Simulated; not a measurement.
# HfH₄O₄: Born-Oppenheimer dynamics

Aim: follow HfH₄O₄ for 20 steps with a Nosé-Hoover thermostat (500 K) and see how far bonds stretch and how energy moves between motion and potential.

The runs use an electronic-structure code, Gaussian basis; PBE/def2-SVP.

1 further run of the same task is left out (for a known fault of the program). Runs told in other sessions of the task aren't counted.

### 1 The relaxed structure

The structure was relaxed beforehand with PBE0-D4 in a triple-zeta def2 set. Hf takes the def2 core potential; no spin-orbit term is included.

SMILES `[OH][Hf]([OH])([OH])[OH]`, 9 atoms, charge 0, spin multiplicity 1.

Atoms are counted from 1 here; the program's logs count them from 0.

Bond lengths: O1–Hf2 1.935 Å, O1–H6 0.951 Å, Hf2–O3 1.935 Å, Hf2–O4 1.935 Å, Hf2–O5 1.935 Å, O3–H7 0.951 Å, O4–H8 0.951 Å, O5–H9 0.951 Å. Angles: Hf2–O1–H6 155.7°, O1–Hf2–O3 109.3°, O1–Hf2–O4 109.7°, O1–Hf2–O5 109.3°, O3–Hf2–O4 109.3°, O3–Hf2–O5 109.7°, O4–Hf2–O5 109.3°, Hf2–O3–H7 155.7°, Hf2–O4–H8 155.6°, Hf2–O5–H9 155.7°.

### 2 Dynamics

in.yaml

```yaml
crystal:
  periodic: [false, false, false]
  atoms:
    - {symbol: O, position_ang: [-0.541427, 0.815130, -1.669216]}
    - {symbol: Hf, position_ang: [-0.000018, 0.000039, -0.000016]}
    - {symbol: O, position_ang: [1.896801, -0.377599, -0.056811]}
    - {symbol: O, position_ang: [-0.974251, -1.650181, 0.267303]}
    - {symbol: O, position_ang: [-0.381202, 1.212752, 1.458673]}
    - {symbol: H, position_ang: [-1.024708, 1.419740, -2.221593]}
    - {symbol: H, position_ang: [2.790525, -0.280660, -0.366800]}
    - {symbol: H, position_ang: [-1.102326, -2.592345, 0.254123]}
    - {symbol: H, position_ang: [-0.663382, 1.453123, 2.334347]}
basis:
  gaussian: {orbitals: def2-SVP}
hamiltonian: {xc: {name: PBE}}
md: {timestep: 0.5 fs, n_steps: 20, ensemble: nvt_nose_hoover, temperature: 500, initial_velocities: maxwell_boltzmann, seed: 431}
```

Command:

```
$ dft run in.yaml --threads 4 --pin off --events-out ev --progress --plain --max-ram 10444MiB
```

Standard output:

```text
Functional definition: PBE
  name "PBE"
  cite "Perdew, Burke & Ernzerhof, Phys. Rev. Lett. 77, 3865 (1996) doi:10.1103/PhysRevLett.77.3865"
  parent pbe
  parameter kappa = 0.804
  parameter beta = 0.06672455060314922
  exchange = pbe_x(kappa = kappa, mu = beta*pi^2/3)
  correlation = pbe_c(beta = beta)
1118 factors; their error is unknown
mean field evaluation 1: about -9529.3622 eV, gradient 1.2e2 eV
mean field evaluation 2: about -9397.2017 eV, gradient 2.7e2 eV
mean field evaluation 4: about -9552.2217 eV, gradient 1.2e1 eV
mean field evaluation 8: about -9552.6086 eV, gradient 1.0e-1 eV
mean field evaluation 16: about -9552.5423 eV, gradient 3.9e-5 eV
mean field -9552.54225479 eV, -351.0494529180 hartree, gradient 3.9e-5 eV, S^2 0.000000; 0 other end points of the search recorded, 0 dependent functions left out
the calculation of the forces begins
reference -9552.54233336 eV, -351.0494558052 hartree; 24, 24 occupied and 84, 84 virtual orbitals, 1118 factors
md step     0: t =     0.00 fs  T =   500.0 K  F+E_penalty+E_count = -9552.54225479 eV  E_kin = 0.452410 eV  conserved = -9552.08984480 eV  (26 SCF iters)
these checks for a lower state are left out or cut short: starts, cluster_reference, orbital_swaps, neighbouring_geometries, increment
1118 factors; their error is unknown
mean field -9552.53476207 eV, -351.0491775654 hartree, gradient 2.5e-5 eV, S^2 0.000000; 0 other end points of the search recorded, 0 dependent functions left out
the calculation of the forces begins
reference -9552.53484061 eV, -351.0491804517 hartree; 24, 24 occupied and 84, 84 virtual orbitals, 1118 factors
md step     1: t =     0.50 fs  T =   492.6 K  F+E_penalty+E_count = -9552.53476207 eV  E_kin = 0.445749 eV  conserved = -9552.08901314 eV  (29 SCF iters)
these checks for a lower state are left out or cut short: starts, cluster_reference, orbital_swaps, neighbouring_geometries, increment
1118 factors; their error is unknown
mean field -9552.49640671 eV, -351.0477680321 hartree, gradient 2.6e-5 eV, S^2 0.000000; 0 other end points of the search recorded, 0 dependent functions left out
the calculation of the forces begins
reference -9552.49648522 eV, -351.0477709171 hartree; 24, 24 occupied and 84, 84 virtual orbitals, 1118 factors
md step     2: t =     1.00 fs  T =   451.9 K  F+E_penalty+E_count = -9552.49640671 eV  E_kin = 0.408872 eV  conserved = -9552.08753514 eV  (29 SCF iters)
these checks for a lower state are left out or cut short: starts, cluster_reference, orbital_swaps, neighbouring_geometries, increment
1118 factors; their error is unknown
mean field evaluation 32: about -9552.5054 eV, gradient 3.2e0 eV
mean field -9552.44831296 eV, -351.0460006191 hartree, gradient 2.6e-5 eV, S^2 0.000000; 0 other end points of the search recorded, 0 dependent functions left out
the calculation of the forces begins
reference -9552.44839143 eV, -351.0460035030 hartree; 24, 24 occupied and 84, 84 virtual orbitals, 1118 factors
md step     3: t =     1.50 fs  T =   400.1 K  F+E_penalty+E_count = -9552.44831296 eV  E_kin = 0.362003 eV  conserved = -9552.08631284 eV  (30 SCF iters)
these checks for a lower state are left out or cut short: starts, cluster_reference, orbital_swaps, neighbouring_geometries, increment
1118 factors; their error is unknown
mean field -9552.40909977 eV, -351.0445595610 hartree, gradient 2.6e-5 eV, S^2 0.000000; 0 other end points of the search recorded, 0 dependent functions left out
the calculation of the forces begins
reference -9552.40917822 eV, -351.0445624441 hartree; 24, 24 occupied and 84, 84 virtual orbitals, 1118 factors
md step     4: t =     2.00 fs  T =   357.5 K  F+E_penalty+E_count = -9552.40909977 eV  E_kin = 0.323465 eV  conserved = -9552.08564328 eV  (30 SCF iters)
these checks for a lower state are left out or cut short: starts, cluster_reference, orbital_swaps, neighbouring_geometries, increment
1118 factors; their error is unknown
mean field -9552.38952939 eV, -351.0438403630 hartree, gradient 2.6e-5 eV, S^2 0.000000; 0 other end points of the search recorded, 0 dependent functions left out
the calculation of the forces begins
reference -9552.38960783 eV, -351.0438432457 hartree; 24, 24 occupied and 84, 84 virtual orbitals, 1118 factors
md step     5: t =     2.50 fs  T =   336.1 K  F+E_penalty+E_count = -9552.38952939 eV  E_kin = 0.304110 eV  conserved = -9552.08543700 eV  (30 SCF iters)
these checks for a lower state are left out or cut short: starts, cluster_reference, orbital_swaps, neighbouring_geometries, increment
1118 factors; their error is unknown
mean field -9552.39315180 eV, -351.0439734842 hartree, gradient 2.6e-5 eV, S^2 0.000000; 0 other end points of the search recorded, 0 dependent functions left out
the calculation of the forces begins
reference -9552.39323026 eV, -351.0439763672 hartree; 24, 24 occupied and 84, 84 virtual orbitals, 1118 factors
md step     6: t =     3.00 fs  T =   340.0 K  F+E_penalty+E_count = -9552.39315180 eV  E_kin = 0.307638 eV  conserved = -9552.08554566 eV  (30 SCF iters)
these checks for a lower state are left out or cut short: starts, cluster_reference, orbital_swaps, neighbouring_geometries, increment
1118 factors; their error is unknown
mean field evaluation 64: about -9552.4182 eV, gradient 4.8e-4 eV
mean field -9552.41824599 eV, -351.0448956786 hartree, gradient 2.5e-5 eV, S^2 0.000000; 0 other end points of the search recorded, 0 dependent functions left out
the calculation of the forces begins
reference -9552.41832447 eV, -351.0448985626 hartree; 24, 24 occupied and 84, 84 virtual orbitals, 1118 factors
md step     7: t =     3.50 fs  T =   367.3 K  F+E_penalty+E_count = -9552.41824599 eV  E_kin = 0.332353 eV  conserved = -9552.08594465 eV  (29 SCF iters)
these checks for a lower state are left out or cut short: starts, cluster_reference, orbital_swaps, neighbouring_geometries, increment
1118 factors; their error is unknown
mean field -9552.45827025 eV, -351.0463665430 hartree, gradient 2.5e-5 eV, S^2 0.000000; 0 other end points of the search recorded, 0 dependent functions left out
the calculation of the forces begins
reference -9552.45834877 eV, -351.0463694285 hartree; 24, 24 occupied and 84, 84 virtual orbitals, 1118 factors
md step     8: t =     4.00 fs  T =   410.7 K  F+E_penalty+E_count = -9552.45827025 eV  E_kin = 0.371634 eV  conserved = -9552.08671425 eV  (29 SCF iters)
these checks for a lower state are left out or cut short: starts, cluster_reference, orbital_swaps, neighbouring_geometries, increment
1118 factors; their error is unknown
mean field -9552.50103617 eV, -351.0479381613 hartree, gradient 2.5e-5 eV, S^2 0.000000; 0 other end points of the search recorded, 0 dependent functions left out
the calculation of the forces begins
reference -9552.50111474 eV, -351.0479410488 hartree; 24, 24 occupied and 84, 84 virtual orbitals, 1118 factors
md step     9: t =     4.50 fs  T =   456.8 K  F+E_penalty+E_count = -9552.50103617 eV  E_kin = 0.413285 eV  conserved = -9552.08786218 eV  (28 SCF iters)
these checks for a lower state are left out or cut short: starts, cluster_reference, orbital_swaps, neighbouring_geometries, increment
1118 factors; their error is unknown
mean field -9552.52925563 eV, -351.0489752074 hartree, gradient 2.6e-5 eV, S^2 0.000000; 0 other end points of the search recorded, 0 dependent functions left out
the calculation of the forces begins
reference -9552.52933425 eV, -351.0489780969 hartree; 24, 24 occupied and 84, 84 virtual orbitals, 1118 factors
md step    10: t =     5.00 fs  T =   486.7 K  F+E_penalty+E_count = -9552.52925563 eV  E_kin = 0.440341 eV  conserved = -9552.08906363 eV  (29 SCF iters)
these checks for a lower state are left out or cut short: starts, cluster_reference, orbital_swaps, neighbouring_geometries, increment
1118 factors; their error is unknown
mean field -9552.52618373 eV, -351.0488623173 hartree, gradient 2.6e-5 eV, S^2 0.000000; 0 other end points of the search recorded, 0 dependent functions left out
the calculation of the forces begins
reference -9552.52626241 eV, -351.0488652086 hartree; 24, 24 occupied and 84, 84 virtual orbitals, 1118 factors
md step    11: t =     5.50 fs  T =   482.8 K  F+E_penalty+E_count = -9552.52618373 eV  E_kin = 0.436865 eV  conserved = -9552.08950689 eV  (29 SCF iters)
these checks for a lower state are left out or cut short: starts, cluster_reference, orbital_swaps, neighbouring_geometries, increment
1118 factors; their error is unknown
mean field evaluation 96: about -9552.5510 eV, gradient 1.7e-2 eV
mean field -9552.48789790 eV, -351.0474553391 hartree, gradient 2.6e-5 eV, S^2 0.000000; 0 other end points of the search recorded, 0 dependent functions left out
the calculation of the forces begins
reference -9552.48797662 eV, -351.0474582319 hartree; 24, 24 occupied and 84, 84 virtual orbitals, 1118 factors
md step    12: t =     6.00 fs  T =   441.9 K  F+E_penalty+E_count = -9552.48789790 eV  E_kin = 0.399816 eV  conserved = -9552.08830862 eV  (29 SCF iters)
these checks for a lower state are left out or cut short: starts, cluster_reference, orbital_swaps, neighbouring_geometries, increment
1118 factors; their error is unknown
mean field -9552.43498363 eV, -351.0455107754 hartree, gradient 2.6e-5 eV, S^2 0.000000; 0 other end points of the search recorded, 0 dependent functions left out
the calculation of the forces begins
reference -9552.43506238 eV, -351.0455136693 hartree; 24, 24 occupied and 84, 84 virtual orbitals, 1118 factors
md step    13: t =     6.50 fs  T =   386.2 K  F+E_penalty+E_count = -9552.43498363 eV  E_kin = 0.349465 eV  conserved = -9552.08578238 eV  (29 SCF iters)
these checks for a lower state are left out or cut short: starts, cluster_reference, orbital_swaps, neighbouring_geometries, increment
1118 factors; their error is unknown
mean field -9552.40578418 eV, -351.0444377155 hartree, gradient 2.5e-5 eV, S^2 0.000000; 0 other end points of the search recorded, 0 dependent functions left out
the calculation of the forces begins
reference -9552.40586296 eV, -351.0444406104 hartree; 24, 24 occupied and 84, 84 virtual orbitals, 1118 factors
md step    14: t =     7.00 fs  T =   355.8 K  F+E_penalty+E_count = -9552.40578418 eV  E_kin = 0.321974 eV  conserved = -9552.08411053 eV  (29 SCF iters)
these checks for a lower state are left out or cut short: starts, cluster_reference, orbital_swaps, neighbouring_geometries, increment
1118 factors; their error is unknown
mean field -9552.42461724 eV, -351.0451298177 hartree, gradient 2.5e-5 eV, S^2 0.000000; 0 other end points of the search recorded, 0 dependent functions left out
the calculation of the forces begins
reference -9552.42469604 eV, -351.0451327133 hartree; 24, 24 occupied and 84, 84 virtual orbitals, 1118 factors
md step    15: t =     7.50 fs  T =   375.6 K  F+E_penalty+E_count = -9552.42461724 eV  E_kin = 0.339813 eV  conserved = -9552.08514551 eV  (29 SCF iters)
these checks for a lower state are left out or cut short: starts, cluster_reference, orbital_swaps, neighbouring_geometries, increment
1118 factors; their error is unknown
mean field evaluation 128: about -9552.4764 eV, gradient 2.6e-5 eV
mean field -9552.47636895 eV, -351.0470316578 hartree, gradient 2.5e-5 eV, S^2 0.000000; 0 other end points of the search recorded, 0 dependent functions left out
the calculation of the forces begins
reference -9552.47644775 eV, -351.0470345539 hartree; 24, 24 occupied and 84, 84 virtual orbitals, 1118 factors
md step    16: t =     8.00 fs  T =   429.9 K  F+E_penalty+E_count = -9552.47636895 eV  E_kin = 0.388976 eV  conserved = -9552.08778330 eV  (29 SCF iters)
these checks for a lower state are left out or cut short: starts, cluster_reference, orbital_swaps, neighbouring_geometries, increment
1118 factors; their error is unknown
mean field -9552.52162376 eV, -351.0486947414 hartree, gradient 2.6e-5 eV, S^2 0.000000; 0 other end points of the search recorded, 0 dependent functions left out
the calculation of the forces begins
reference -9552.52170257 eV, -351.0486976376 hartree; 24, 24 occupied and 84, 84 virtual orbitals, 1118 factors
1118 factors; their error is unknown
mean field -9552.52162376 eV, -351.0486947414 hartree, gradient 2.5e-5 eV, S^2 0.000000; 1 other end points of the search recorded, 0 dependent functions left out
the calculation of the forces begins
reference -9552.52170257 eV, -351.0486976376 hartree; 24, 24 occupied and 84, 84 virtual orbitals, 1118 factors
md step    17: t =     8.50 fs  T =   478.1 K  F+E_penalty+E_count = -9552.52162376 eV  E_kin = 0.432560 eV  conserved = -9552.08951311 eV  (28 SCF iters)
these checks for a lower state are left out or cut short: starts, cluster_reference, orbital_swaps, neighbouring_geometries, increment
1118 factors; their error is unknown
mean field evaluation 160: about -9552.5323 eV, gradient 6.1e-5 eV
mean field -9552.53227908 eV, -351.0490863174 hartree, gradient 2.6e-5 eV, S^2 0.000000; 0 other end points of the search recorded, 0 dependent functions left out
the calculation of the forces begins
reference -9552.53235788 eV, -351.0490892130 hartree; 24, 24 occupied and 84, 84 virtual orbitals, 1118 factors
md step    18: t =     9.00 fs  T =   490.0 K  F+E_penalty+E_count = -9552.53227908 eV  E_kin = 0.443396 eV  conserved = -9552.08939635 eV  (29 SCF iters)
these checks for a lower state are left out or cut short: starts, cluster_reference, orbital_swaps, neighbouring_geometries, increment
1118 factors; their error is unknown
mean field -9552.50702613 eV, -351.0481582883 hartree, gradient 2.6e-5 eV, S^2 0.000000; 0 other end points of the search recorded, 0 dependent functions left out
the calculation of the forces begins
reference -9552.50710489 eV, -351.0481611829 hartree; 24, 24 occupied and 84, 84 virtual orbitals, 1118 factors
md step    19: t =     9.50 fs  T =   463.5 K  F+E_penalty+E_count = -9552.50702613 eV  E_kin = 0.419413 eV  conserved = -9552.08818904 eV  (29 SCF iters)
these checks for a lower state are left out or cut short: starts, cluster_reference, orbital_swaps, neighbouring_geometries, increment
1118 factors; their error is unknown
mean field -9552.46210301 eV, -351.0465073943 hartree, gradient 2.6e-5 eV, S^2 0.000000; 0 other end points of the search recorded, 0 dependent functions left out
the calculation of the forces begins
reference -9552.46218174 eV, -351.0465102876 hartree; 24, 24 occupied and 84, 84 virtual orbitals, 1118 factors
1118 factors; their error is unknown
mean field evaluation 192: about -9552.4621 eV, gradient 7.9e-3 eV
mean field -9552.46210301 eV, -351.0465073943 hartree, gradient 2.6e-5 eV, S^2 0.000000; 1 other end points of the search recorded, 0 dependent functions left out
the calculation of the forces begins
reference -9552.46218174 eV, -351.0465102876 hartree; 24, 24 occupied and 84, 84 virtual orbitals, 1118 factors
md step    20: t =    10.00 fs  T =   415.4 K  F+E_penalty+E_count = -9552.46210301 eV  E_kin = 0.375833 eV  conserved = -9552.08690579 eV  (29 SCF iters)
Total energy: -9552.46218174 eV, -351.0465102876 hartree
Atom 0 at    -0.556789     0.808254    -1.687183 Å, force     0.825777    -0.805480     0.784027 eV/Å
Atom 1 at    -0.002653     0.004058     0.009553 Å, force    -0.254643     0.198040    -0.222851 eV/Å
Atom 2 at     1.897696    -0.416780    -0.037270 Å, force     2.138174    -0.028788    -1.541500 eV/Å
Atom 3 at    -0.930004    -1.690642     0.177540 Å, force    -0.129503     0.141292     0.078096 eV/Å
Atom 4 at    -0.369506     1.250576     1.459366 Å, force     0.209162    -0.473507    -0.601428 eV/Å
Atom 5 at    -1.132164     1.381502    -2.167024 Å, force    -0.751677     0.773117    -0.701375 eV/Å
Atom 6 at     2.683156    -0.448811    -0.690341 Å, force    -1.747395     0.063424     1.498361 eV/Å
Atom 7 at    -1.079734    -2.623532     0.341938 Å, force    -0.060854    -0.277415     0.045977 eV/Å
Atom 8 at    -0.662916     1.751959     2.209860 Å, force    -0.229042     0.409317     0.660693 eV/Å
Dipole moment:    -0.100662     0.049218    -0.019279 e Å
```


### 3 Frames and traces

Step by step, with energies from the first frame:

| time (fs) | T (K) | potential (meV) | conserved (meV) | O3–H7 (Å) |
| --- | --- | --- | --- | --- |
| 0.0 | 500 | 0.0 | 0.00 | 0.951 |
| 0.5 | 493 | 7.5 | 0.83 | 0.980 |
| 1.0 | 452 | 45.8 | 2.31 | 1.007 |
| 1.5 | 400 | 93.9 | 3.53 | 1.029 |
| 2.0 | 357 | 133.2 | 4.20 | 1.045 |
| 2.5 | 336 | 152.7 | 4.41 | 1.053 |
| 3.0 | 340 | 149.1 | 4.30 | 1.053 |
| 3.5 | 367 | 124.0 | 3.90 | 1.044 |
| 4.0 | 411 | 84.0 | 3.13 | 1.028 |
| 4.5 | 457 | 41.2 | 1.98 | 1.005 |
| 5.0 | 487 | 13.0 | 0.78 | 0.978 |
| 5.5 | 483 | 16.1 | 0.34 | 0.949 |
| 6.0 | 442 | 54.4 | 1.54 | 0.924 |
| 6.5 | 386 | 107.3 | 4.06 | 0.905 |
| 7.0 | 356 | 136.5 | 5.73 | 0.897 |
| 7.5 | 376 | 117.6 | 4.70 | 0.901 |
| 8.0 | 430 | 65.9 | 2.06 | 0.917 |
| 8.5 | 478 | 20.6 | 0.33 | 0.941 |
| 9.0 | 490 | 10.0 | 0.45 | 0.969 |
| 9.5 | 464 | 35.2 | 1.66 | 0.997 |
| 10.0 | 415 | 80.2 | 2.94 | 1.022 |

Positions (Å) and forces (eV/Å) at 10.0 fs:

```xyz
9

O    -0.557    0.808   -1.687    0.826   -0.805    0.784
Hf   -0.003    0.004    0.010   -0.255    0.198   -0.223
O     1.898   -0.417   -0.037    2.138   -0.029   -1.542
O    -0.930   -1.691    0.178   -0.130    0.141    0.078
O    -0.370    1.251    1.459    0.209   -0.474   -0.601
H    -1.132    1.382   -2.167   -0.752    0.773   -0.701
H     2.683   -0.449   -0.690   -1.747    0.063    1.498
H    -1.080   -2.624    0.342   -0.061   -0.277    0.046
H    -0.663    1.752    2.210   -0.229    0.409    0.661
```

### 4 Summary of results

| quantity | value |
| --- | --- |
| length | 20 steps of 0.5 fs |
| temperature, first and last frame | 500, 415 K |
| temperature, second half | mean 437 K, from 356 to 490 K |
| swing of the potential | 153 meV |
| largest change of the conserved energy | 5.73 meV |
| range of O3–H7 | 0.897 to 1.053 Å |

**Reading.** From 500 K at the start the temperature swings between 336 and 500 K: with 9 atoms it has no steady value yet; energy flows between kinetic and potential parts, and any thermostat adds or takes heat. The conserved energy moves by 5.73 meV, 3.8 % of the potential's swing. O3–H7 swings most, by 0.16 Å; no bond breaks. A run of 10 fs gives no averages.

Run time: a run of the calculation behind this (9 atoms in its input) took 25 s of wall time on 4 threads of Arm Neoverse V1. The host was shared with other jobs. The program was a development build.
